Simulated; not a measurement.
**CH₆BClOSn: a spread of methods and bases**

Aim: run CH₆BClOSn under a spread of inputs, and see what each costs and gives.

The runs use an electronic-structure code, Gaussian basis; the settings change from run to run.

1 further run of the same task is left out (for a known fault of the program). Runs told in other sessions of the task aren't counted.

### Step 1. The geometry

An earlier PBE0-D4 in a triple-zeta def2 set relaxation fixed the geometry. Sn takes a core potential in def2 sets; no spin-orbit term is included.

11 atoms, charge 0, spin multiplicity 1.

Atoms are counted from 1 here; the program's logs count them from 0.

Bond lengths: B1–C2 1.565 Å, B1–Cl3 1.969 Å, B1–H6 1.199 Å, B1–H7 1.197 Å, C2–O4 1.281 Å, C2–H8 1.100 Å, O4–Sn5 2.033 Å, Sn5–H9 1.699 Å, Sn5–H10 1.694 Å, Sn5–H11 1.692 Å. Angles: C2–B1–Cl3 79.5°, C2–B1–H6 115.4°, C2–B1–H7 116.0°, Cl3–B1–H6 108.6°, Cl3–B1–H7 110.0°, H6–B1–H7 119.5°, B1–C2–O4 124.3°, B1–C2–H8 119.4°, O4–C2–H8 116.2°, C2–O4–Sn5 123.7°, O4–Sn5–H9 102.7°, O4–Sn5–H10 102.5°, O4–Sn5–H11 103.5°, H9–Sn5–H10 115.2°, H9–Sn5–H11 115.3°, H10–Sn5–H11 115.0°.

Coordinates:

```
B     1.0828   -0.3134    1.8719
C     0.1267    0.2034    0.7454
Cl    0.1673   -1.9870    1.3841
O     0.4900    0.4277   -0.4624
Sn   -0.7877    0.4183   -2.0433
H     0.7671   -0.0158    2.9901
H     2.2430   -0.3827    1.5858
H    -0.9448    0.3298    0.9611
H    -2.3023    0.6279   -1.3025
H    -0.2446    1.7340   -2.9622
H    -0.5321   -1.0992   -2.7474
```

### Step 2. B2GP-PLYP/def2-SVPD

Set apart from the defaults: the search for lower states set to light.

The input, in.yaml:

```yaml
crystal:
  periodic: [false, false, false]
  atoms:
    - {symbol: B, position_ang: [1.082840, -0.313436, 1.871936]}
    - {symbol: C, position_ang: [0.126703, 0.203351, 0.745376]}
    - {symbol: Cl, position_ang: [0.167266, -1.986952, 1.384124]}
    - {symbol: O, position_ang: [0.489994, 0.427747, -0.462412]}
    - {symbol: Sn, position_ang: [-0.787737, 0.418278, -2.043318]}
    - {symbol: H, position_ang: [0.767058, -0.015831, 2.990132]}
    - {symbol: H, position_ang: [2.243032, -0.382743, 1.585791]}
    - {symbol: H, position_ang: [-0.944834, 0.329830, 0.961130]}
    - {symbol: H, position_ang: [-2.302258, 0.627863, -1.302501]}
    - {symbol: H, position_ang: [-0.244607, 1.733976, -2.962194]}
    - {symbol: H, position_ang: [-0.532057, -1.099183, -2.747364]}
basis:
  gaussian: {orbitals: def2-SVPD}
hamiltonian: {xc: {name: B2GP-PLYP}}
scf: {lower_state_search: light}
output: {forces: true}
```

Started as:

```sh
$ dft run in.yaml --threads 4 --pin off --events-out ev --progress --plain --max-ram 10444MiB
```

The program printed:

```text
Functional definition: B2GP-PLYP
  name "B2GP-PLYP"
  cite "Karton, Tarnopolsky, Lamère, Schatz & Martin, J. Phys. Chem. A 112, 12868 (2008) doi:10.1021/jp801805p"
  cite "Becke, Phys. Rev. A 38, 3098 (1988) doi:10.1103/PhysRevA.38.3098"
  cite "Lee, Yang & Parr, Phys. Rev. B 37, 785 (1988) doi:10.1103/PhysRevB.37.785"
  parameter a = 0.65
  parameter c = 0.36
  exchange = (1 - a)*b88_x + a*exact_x
  correlation = (1 - c)*lyp_c + c*(mp2_os + mp2_ss)
1769 factors; integrals over basis functions are off by at most 9.4e-4 eV
mean field evaluation 1: about -22174.6034 eV, gradient 3.4e1 eV
mean field evaluation 2: about -22174.7896 eV, gradient 3.4e1 eV
mean field evaluation 4: about -22177.2802 eV, gradient 5.0e0 eV
mean field evaluation 8: about -22177.3418 eV, gradient 9.3e-2 eV
mean field evaluation 16: about -22177.3419 eV, gradient 9.5e-5 eV
mean field -22177.34186572 eV, -815.0022812231 hartree, gradient 2.4e-6 eV, S^2 0.000000; 0 other end points of the search recorded, 0 dependent functions left out
12 core orbitals not correlated: weight in the atoms' cores, before any rotation towards them, 1.000 or more for the frozen orbitals, at most 0.000 for the correlated occupied ones
reference -22177.34201318 eV, -815.0022866422 hartree; 20, 20 occupied and 138, 138 virtual orbitals, 1769 factors
second order -22.45814303 eV of doubles, -0.00000000 eV of singles
the calculation of the forces begins
Total energy: -22185.42694467 eV, -815.2994023943 hartree
Atom 0 at     1.082840    -0.313436     1.871936 Å, force     0.114557     0.182801     0.129160 eV/Å
Atom 1 at     0.126703     0.203351     0.745376 Å, force     0.015985     0.244931     0.142772 eV/Å
Atom 2 at     0.167266    -1.986952     1.384124 Å, force    -0.109167    -0.546487     0.013143 eV/Å
Atom 3 at     0.489994     0.427747    -0.462412 Å, force     0.332025     0.041530     0.158502 eV/Å
Atom 4 at    -0.787737     0.418278    -2.043318 Å, force    -0.333088     0.012381    -0.502867 eV/Å
Atom 5 at     0.767058    -0.015831     2.990132 Å, force    -0.029490     0.025865     0.093104 eV/Å
Atom 6 at     2.243032    -0.382743     1.585791 Å, force     0.099851    -0.002811    -0.037451 eV/Å
Atom 7 at    -0.944834     0.329830     0.961130 Å, force    -0.084108     0.041861     0.015915 eV/Å
Atom 8 at    -2.302258     0.627863    -1.302501 Å, force     0.000247     0.002769     0.000442 eV/Å
Atom 9 at    -0.244607     1.733976    -2.962194 Å, force    -0.003879     0.002880    -0.004134 eV/Å
Atom 10 at    -0.532057    -1.099183    -2.747364 Å, force    -0.002933    -0.005721    -0.008586 eV/Å
Dipole moment:    -0.719519     0.610119    -1.182343 e Å
```

Run time: 8 s. Hardware: 4 threads of Intel Xeon Platinum 8488C, shared host; peak memory 0.69 GiB.

Largest force 0.603 eV/Å, dipole 7.27 D.

### Step 3. RPA/def2-mTZVP

Options: relativity set to scalar.

in.yaml: that of step 2 with these lines changed.

```diff
@@ -15,5 +15,4 @@
 basis:
-  gaussian: {orbitals: def2-SVPD}
-hamiltonian: {xc: {name: B2GP-PLYP}}
-scf: {lower_state_search: light}
-output: {forces: true}
+  gaussian: {orbitals: def2-mTZVP}
+hamiltonian: {xc: {name: r2SCAN}, pseudopotentials: {relativity: scalar}}
+correlation: {method: rpa}
```

Launched as before.

The program printed:

```text
Functional definition: r2SCAN
  name "r2SCAN"
  cite "Furness, Kaplan, Ning, Perdew & Sun, J. Phys. Chem. Lett. 11, 8208 (2020) doi:10.1021/acs.jpclett.0c02405"
  cite "Furness, Kaplan, Ning, Perdew & Sun, J. Phys. Chem. Lett. 11, 9248 (2020) doi:10.1021/acs.jpclett.0c03077"
  parent r2scan
  parameter k0 = 0.174
  parameter k1 = 0.065
  parameter a1 = 4.9479
  exchange = r2scan_x(k0 = k0, k1 = k1, a1 = a1)
  correlation = r2scan_c
1395 factors; integrals over basis functions are off by at most 1.1e-3 eV
mean field evaluation 1: about -22239.7565 eV, gradient 6.0e1 eV
mean field evaluation 2: about -22239.7532 eV, gradient 6.0e1 eV
mean field evaluation 4: about -22246.8790 eV, gradient 2.3e1 eV
mean field evaluation 8: about -22248.0449 eV, gradient 1.0e0 eV
mean field evaluation 16: about -22248.0455 eV, gradient 5.7e-4 eV
mean field -22248.04549585 eV, -817.6005917057 hartree, gradient 7.8e-6 eV, S^2 0.000000; 0 other end points of the search recorded, 0 dependent functions left out
12 core orbitals not correlated: weight in the atoms' cores, before any rotation towards them, 1.000 or more for the frozen orbitals, at most 0.000 for the correlated occupied ones
reference -22178.29814872 eV, -815.0374239751 hartree; 20, 20 occupied and 106, 106 virtual orbitals, 1395 factors
Total energy: -22207.99319259 eV, -816.1286967091 hartree
Relativity: scalar
```

Run time: 3.4 s. Hardware: 4 threads of Intel Xeon Platinum 8488C, shared host.

### Step 4. r2SCAN/def2-TZVP

Options: coordinates scaled by 1.12, D3(BJ) dispersion.

The input, in.yaml:

```yaml
crystal:
  periodic: [false, false, false]
  atoms:
    - {symbol: B, position_ang: [1.212781, -0.351048, 2.096569]}
    - {symbol: C, position_ang: [0.141907, 0.227753, 0.834821]}
    - {symbol: Cl, position_ang: [0.187338, -2.225387, 1.550219]}
    - {symbol: O, position_ang: [0.548794, 0.479077, -0.517902]}
    - {symbol: Sn, position_ang: [-0.882265, 0.468472, -2.288516]}
    - {symbol: H, position_ang: [0.859105, -0.017731, 3.348948]}
    - {symbol: H, position_ang: [2.512196, -0.428673, 1.776086]}
    - {symbol: H, position_ang: [-1.058214, 0.369410, 1.076465]}
    - {symbol: H, position_ang: [-2.578529, 0.703207, -1.458801]}
    - {symbol: H, position_ang: [-0.273960, 1.942053, -3.317658]}
    - {symbol: H, position_ang: [-0.595904, -1.231085, -3.077048]}
basis:
  gaussian: {orbitals: def2-TZVP}
hamiltonian: {xc: {name: r2SCAN}, dispersion: d3bj}
output: {forces: true}
```

Launched as before.

The program printed:

```text
Warning: the engine holds no damping parameters fitted to this dispersion correction and functional, so the run takes those fitted to r2scan beside the three-body term, which d3bj leaves out (hamiltonian.dispersion, under Limitations)
Functional definition: r2SCAN
  name "r2SCAN"
  cite "Furness, Kaplan, Ning, Perdew & Sun, J. Phys. Chem. Lett. 11, 8208 (2020) doi:10.1021/acs.jpclett.0c02405"
  cite "Furness, Kaplan, Ning, Perdew & Sun, J. Phys. Chem. Lett. 11, 9248 (2020) doi:10.1021/acs.jpclett.0c03077"
  parent r2scan
  parameter k0 = 0.174
  parameter k1 = 0.065
  parameter a1 = 4.9479
  exchange = r2scan_x(k0 = k0, k1 = k1, a1 = a1)
  correlation = r2scan_c
1408 factors; their error is unknown
mean field evaluation 1: about -22204.4123 eV, gradient 5.0e1 eV
mean field evaluation 2: about -22142.5281 eV, gradient 1.6e2 eV
mean field evaluation 4: about -22208.9674 eV, gradient 2.2e1 eV
mean field evaluation 8: about -22210.0408 eV, gradient 2.4e-1 eV
mean field evaluation 16: about -22210.0245 eV, gradient 4.6e-3 eV
mean field -22210.02449355 eV, -816.2033456426 hartree, gradient 6.9e-5 eV, S^2 0.000000; 0 other end points of the search recorded, 0 dependent functions left out
the calculation of the forces begins
reference -22210.02451210 eV, -816.2033463244 hartree; 32, 32 occupied and 184, 184 virtual orbitals, 1408 factors
Total energy: -22210.09537036 eV, -816.2059503176 hartree
Atom 0 at     1.212781    -0.351048     2.096569 Å, force    -0.110465     0.311226    -0.615454 eV/Å
Atom 1 at     0.141907     0.227753     0.834821 Å, force     0.003657     0.060886    -2.518330 eV/Å
Atom 2 at     0.187338    -2.225387     1.550219 Å, force     0.588249     1.696665     0.167232 eV/Å
Atom 3 at     0.548794     0.479077    -0.517902 Å, force    -2.542666    -1.056980     3.828316 eV/Å
Atom 4 at    -0.882265     0.468472    -2.288516 Å, force     0.367296    -0.033917     0.777582 eV/Å
Atom 5 at     0.859105    -0.017731     3.348948 Å, force     0.468555    -0.623485    -2.382077 eV/Å
Atom 6 at     2.512196    -0.428673     1.776086 Å, force    -2.478009     0.054777     0.500374 eV/Å
Atom 7 at    -1.058214     0.369410     1.076465 Å, force     2.877734    -0.417644    -0.805768 eV/Å
Atom 8 at    -2.578529     0.703207    -1.458801 Å, force     1.676124    -0.230855    -0.815761 eV/Å
Atom 9 at    -0.273960     1.942053    -3.317658 Å, force    -0.583551    -1.475154     1.053545 eV/Å
Atom 10 at    -0.595904    -1.231085    -3.077048 Å, force    -0.266925     1.714481     0.810341 eV/Å
Dipole moment:    -0.770433     0.705143    -1.269298 e Å
```

Wall time 2.7 s (4 threads of Intel Xeon Platinum 8488C, shared host).

Largest force 4.716 eV/Å, dipole 7.90 D.

### Step 5. r2SCAN/def2-mTZVP

Set apart from the defaults: D3(BJ) dispersion, high accuracy.

The input, in.yaml:

```yaml
crystal:
  periodic: [false, false, false]
  atoms:
    - {symbol: B, position_ang: [1.082840, -0.313436, 1.871936]}
    - {symbol: C, position_ang: [0.126703, 0.203351, 0.745376]}
    - {symbol: Cl, position_ang: [0.167266, -1.986952, 1.384124]}
    - {symbol: O, position_ang: [0.489994, 0.427747, -0.462412]}
    - {symbol: Sn, position_ang: [-0.787737, 0.418278, -2.043318]}
    - {symbol: H, position_ang: [0.767058, -0.015831, 2.990132]}
    - {symbol: H, position_ang: [2.243032, -0.382743, 1.585791]}
    - {symbol: H, position_ang: [-0.944834, 0.329830, 0.961130]}
    - {symbol: H, position_ang: [-2.302258, 0.627863, -1.302501]}
    - {symbol: H, position_ang: [-0.244607, 1.733976, -2.962194]}
    - {symbol: H, position_ang: [-0.532057, -1.099183, -2.747364]}
basis:
  gaussian: {orbitals: def2-mTZVP}
hamiltonian: {xc: {name: r2SCAN}, dispersion: d3bj}
accuracy: high
```

Launched as before.

The program printed:

```text
Warning: the engine holds no damping parameters fitted to this dispersion correction and functional, so the run takes those fitted to r2scan beside the three-body term, which d3bj leaves out (hamiltonian.dispersion, under Limitations)
Functional definition: r2SCAN
  name "r2SCAN"
  cite "Furness, Kaplan, Ning, Perdew & Sun, J. Phys. Chem. Lett. 11, 8208 (2020) doi:10.1021/acs.jpclett.0c02405"
  cite "Furness, Kaplan, Ning, Perdew & Sun, J. Phys. Chem. Lett. 11, 9248 (2020) doi:10.1021/acs.jpclett.0c03077"
  parent r2scan
  parameter k0 = 0.174
  parameter k1 = 0.065
  parameter a1 = 4.9479
  exchange = r2scan_x(k0 = k0, k1 = k1, a1 = a1)
  correlation = r2scan_c
2972 factors; integrals over basis functions are off by at most 1.7e-8 eV
mean field evaluation 1: about -22203.8076 eV, gradient 6.0e1 eV
mean field evaluation 2: about -22169.9198 eV, gradient 1.3e2 eV
mean field evaluation 4: about -22211.5155 eV, gradient 1.7e1 eV
mean field evaluation 8: about -22212.0825 eV, gradient 2.5e-1 eV
mean field evaluation 16: about -22212.0826 eV, gradient 4.3e-5 eV
mean field -22212.08257117 eV, -816.2789786003 hartree, gradient 3.2e-8 eV, S^2 0.000000; 0 other end points of the search recorded, 0 dependent functions left out
reference -22212.08257251 eV, -816.2789786495 hartree; 32, 32 occupied and 106, 106 virtual orbitals, 2972 factors
Total energy: -22212.15459077 eV, -816.2816252716 hartree
```

Run time: 5.5 s. Hardware: 4 threads of Intel Xeon Platinum 8488C, shared host; peak memory 0.63 GiB.

### Step 6. B3LYP/def2-SVP

This run has a point charge of -1.00 e beside it, the search for lower states set to full.

in.yaml: that of step 5 with these lines changed.

```diff
@@ -15,4 +15,5 @@
 basis:
-  gaussian: {orbitals: def2-mTZVP}
-hamiltonian: {xc: {name: r2SCAN}, dispersion: d3bj}
-accuracy: high
+  gaussian: {orbitals: def2-SVP, point_charges: [{charge: -1.00, position_ang: [6.537, 0.073, -0.991]}]}
+hamiltonian: {xc: {name: B3LYP}}
+scf: {lower_state_search: full}
+output: {forces: true}
```

Launched as before.

The program printed:

```text
Functional definition: B3LYP
  name "B3LYP"
  cite "Stephens, Devlin, Chabalowski & Frisch, J. Phys. Chem. 98, 11623 (1994) doi:10.1021/j100096a001"
  cite "Becke, Phys. Rev. A 38, 3098 (1988) doi:10.1103/PhysRevA.38.3098"
  cite "Lee, Yang & Parr, Phys. Rev. B 37, 785 (1988) doi:10.1103/PhysRevB.37.785"
  cite "Vosko, Wilk & Nusair, Can. J. Phys. 58, 1200 (1980) doi:10.1139/p80-159"
  parameter a0 = 0.2
  parameter ax = 0.72
  parameter ac = 0.81
  exchange = (1 - a0 - ax)*slater_x + ax*b88_x + a0*exact_x
  correlation = (1 - ac)*vwn_rpa_c + ac*lyp_c
1225 factors; integrals over basis functions are off by at most 1.3e-3 eV
mean field evaluation 1: about -22202.0845 eV, gradient 4.3e1 eV
mean field evaluation 2: about -22202.2843 eV, gradient 4.3e1 eV
mean field evaluation 4: about -22206.3686 eV, gradient 1.4e1 eV
mean field evaluation 8: about -22206.7864 eV, gradient 3.9e-1 eV
mean field evaluation 16: about -22206.7926 eV, gradient 3.9e-5 eV
mean field -22206.79259481 eV, -816.0845755545 hartree, gradient 4.3e-5 eV, S^2 0.000000; 0 other end points of the search recorded, 0 dependent functions left out
the calculation of the forces begins
reference -22206.79290154 eV, -816.0845868268 hartree; 32, 32 occupied and 84, 84 virtual orbitals, 1225 factors
Total energy: -22206.79290154 eV, -816.0845868268 hartree
Atom 0 at     1.082840    -0.313436     1.871936 Å, force     0.278641     0.142683     0.012508 eV/Å
Atom 1 at     0.126703     0.203351     0.745376 Å, force     0.218310     0.175973     0.198517 eV/Å
Atom 2 at     0.167266    -1.986952     1.384124 Å, force    -0.265712    -0.591055    -0.026215 eV/Å
Atom 3 at     0.489994     0.427747    -0.462412 Å, force     0.279753     0.081405     0.133181 eV/Å
Atom 4 at    -0.787737     0.418278    -2.043318 Å, force     0.020696    -0.005150    -0.430093 eV/Å
Atom 5 at     0.767058    -0.015831     2.990132 Å, force    -0.106033     0.107244     0.289106 eV/Å
Atom 6 at     2.243032    -0.382743     1.585791 Å, force     0.143799     0.021739    -0.011937 eV/Å
Atom 7 at    -0.944834     0.329830     0.961130 Å, force    -0.321325     0.042131     0.049703 eV/Å
Atom 8 at    -2.302258     0.627863    -1.302501 Å, force    -0.242209     0.027196     0.076046 eV/Å
Atom 9 at    -0.244607     1.733976    -2.962194 Å, force     0.000103     0.145374    -0.126355 eV/Å
Atom 10 at    -0.532057    -1.099183    -2.747364 Å, force    -0.030830    -0.167965    -0.106830 eV/Å
Dipole moment:    -0.582549     0.536252    -1.186871 e Å
```

Run time: 1.4 s. Hardware: 4 threads of Intel Xeon Platinum 8488C, shared host.

Largest force 0.649 eV/Å, dipole 6.85 D.

### Step 7. CAM-B3LYP/def2-TZVP

Set apart from the defaults: finite nuclei, D3(BJ) dispersion.

in.yaml: that of step 6 with these lines changed.

```diff
@@ -15,5 +15,4 @@
 basis:
-  gaussian: {orbitals: def2-SVP, point_charges: [{charge: -1.00, position_ang: [6.537, 0.073, -0.991]}]}
-hamiltonian: {xc: {name: B3LYP}}
-scf: {lower_state_search: full}
+  gaussian: {orbitals: def2-TZVP, nuclear_model: gaussian}
+hamiltonian: {xc: {name: CAM-B3LYP}, dispersion: d3bj}
 output: {forces: true}
```

Launched as before.

The program printed:

```text
Functional definition: CAM-B3LYP
  name "CAM-B3LYP"
  cite "Yanai, Tew & Handy, Chem. Phys. Lett. 393, 51 (2004) doi:10.1016/j.cplett.2004.06.011"
  cite "Iikura, Tsuneda, Yanai & Hirao, J. Chem. Phys. 115, 3540 (2001) doi:10.1063/1.1383587"
  cite "Becke, Phys. Rev. A 38, 3098 (1988) doi:10.1103/PhysRevA.38.3098"
  cite "Lee, Yang & Parr, Phys. Rev. B 37, 785 (1988) doi:10.1103/PhysRevB.37.785"
  cite "Vosko, Wilk & Nusair, Can. J. Phys. 58, 1200 (1980) doi:10.1139/p80-159"
  parameter alpha = 0.19
  parameter beta = 0.46
  parameter omega = 0.33/bohr
  parameter ac = 0.81
  # Exact exchange under (alpha + beta erf(omega r))/r, Becke's under what is left of 1/r.
  exchange = (1 - alpha - beta)*b88_x + beta*b88_x_sr(omega) + alpha*exact_x + beta*exact_x_lr(omega)
  correlation = (1 - ac)*vwn5_c + ac*lyp_c
1459 factors; their error is unknown
375 factors; integrals over basis functions are off by at most 1.5e-5 eV
mean field evaluation 1: about -22207.4474 eV, gradient 4.5e1 eV
mean field evaluation 2: about -22204.2548 eV, gradient 6.4e1 eV
mean field evaluation 4: about -22211.4973 eV, gradient 2.9e0 eV
mean field evaluation 8: about -22211.5178 eV, gradient 5.2e-2 eV
mean field evaluation 16: about -22211.5960 eV, gradient 1.8e-4 eV
mean field -22211.59598207 eV, -816.2610967804 hartree, gradient 3.8e-5 eV, S^2 0.000000; 0 other end points of the search recorded, 0 dependent functions left out
the calculation of the forces begins
reference -22211.59614032 eV, -816.2611025961 hartree; 32, 32 occupied and 184, 184 virtual orbitals, 1459 factors
Total energy: -22211.81343369 eV, -816.2690879802 hartree
Atom 0 at     1.082840    -0.313436     1.871936 Å, force     0.056409     0.111884     0.058325 eV/Å
Atom 1 at     0.126703     0.203351     0.745376 Å, force     0.029091     0.169832     0.007012 eV/Å
Atom 2 at     0.167266    -1.986952     1.384124 Å, force    -0.041270    -0.259595     0.008975 eV/Å
Atom 3 at     0.489994     0.427747    -0.462412 Å, force    -0.131000    -0.028993     0.051119 eV/Å
Atom 4 at    -0.787737     0.418278    -2.043318 Å, force     0.008950    -0.003196    -0.040683 eV/Å
Atom 5 at     0.767058    -0.015831     2.990132 Å, force     0.043723    -0.021958    -0.121430 eV/Å
Atom 6 at     2.243032    -0.382743     1.585791 Å, force    -0.123084     0.025743     0.030670 eV/Å
Atom 7 at    -0.944834     0.329830     0.961130 Å, force     0.123665     0.002714    -0.038546 eV/Å
Atom 8 at    -2.302258     0.627863    -1.302501 Å, force     0.073708    -0.007952    -0.035520 eV/Å
Atom 9 at    -0.244607     1.733976    -2.962194 Å, force    -0.026520    -0.061228     0.045521 eV/Å
Atom 10 at    -0.532057    -1.099183    -2.747364 Å, force    -0.013672     0.072749     0.034556 eV/Å
Dipole moment:    -0.730457     0.594901    -1.171668 e Å
```

It took 3.4 s on 4 threads of Intel Xeon Platinum 8488C, shared host; peak memory 0.78 GiB.

Largest force 0.263 eV/Å, dipole 7.22 D.

(Part 1 of 2 ends here.)
